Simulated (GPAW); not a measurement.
## BaZrO3 in GPAW: the effect of target pressure

Crystal: BaZrO3.

```
CELL_PARAMETERS angstrom
4.19134 0.00000 0.00000
0.00000 4.19134 0.00000
0.00000 0.00000 4.19134
ATOMIC_POSITIONS crystal
Ba 0.00000 0.00000 0.00000
Zr 0.50000 0.50000 0.50000
O 0.50000 0.50000 0.00000
O 0.50000 0.00000 0.50000
O 0.00000 0.50000 0.50000
```

Alike in all runs:

- Program: GPAW 26.7.0
- Task: relaxation of cell and atoms
- Functional: PBEsol
- Potentials or basis: PAW data sets generated in the run's folder for this functional
- Cutoff: 800 eV
- Basis: pw
- k mesh: 6 × 6 × 6
- Occupations: fermi-dirac, width 0.05 eV
- Spin: no spin polarisation

Each run relaxes the cell or the atoms first.

| target pressure | target pressure | relaxed volume (Å³/atom) | gap on the mesh (eV) |
| --- | --- | --- | --- |
| 0 GPa | - | 14.58 | 3.13 |
| 2 GPa | 2 GPa | 14.41 | 3.16 |
| 5 GPa | 5 GPa | ? | ? |
| 10 GPa | 10 GPa | 13.82 | 3.24 |
| 20 GPa | 20 GPa | 13.23 | 3.32 |
| 30 GPa | 30 GPa | 12.72 | 3.34 |

Q: What does the run with target pressure 5 GPa give?

A: Relaxed volume 14.17 Å³/atom; gap on the mesh 3.19 eV.

Worked out: In Murnaghan's law V^(-B') rises as a straight line in P. The other rows fit best with B' = 3.5, V0 = 14.58 Å³/atom and B0 = 172 GPa, which gives 14.18 Å³/atom at 5 GPa, against the run's 14.17. A parabola through the other rows of the gap on the mesh, of slope 0.0115 eV per GPa there, gives 3.19 eV, against the run's 3.19.

Caveats: the real-space grid changes only in steps as the cell moves; spin-orbit coupling is left out, which moves the levels of the heavy elements.

A k mesh can miss the band edges.

Timing: 6 timed runs behind this (PBEsol cell relaxation; inputs of 5 atoms) took 2.1 to 2.8 min of wall time each (median 2.7 min), on one thread of Arm Neoverse V2. The hosts were shared, so the times are rough.
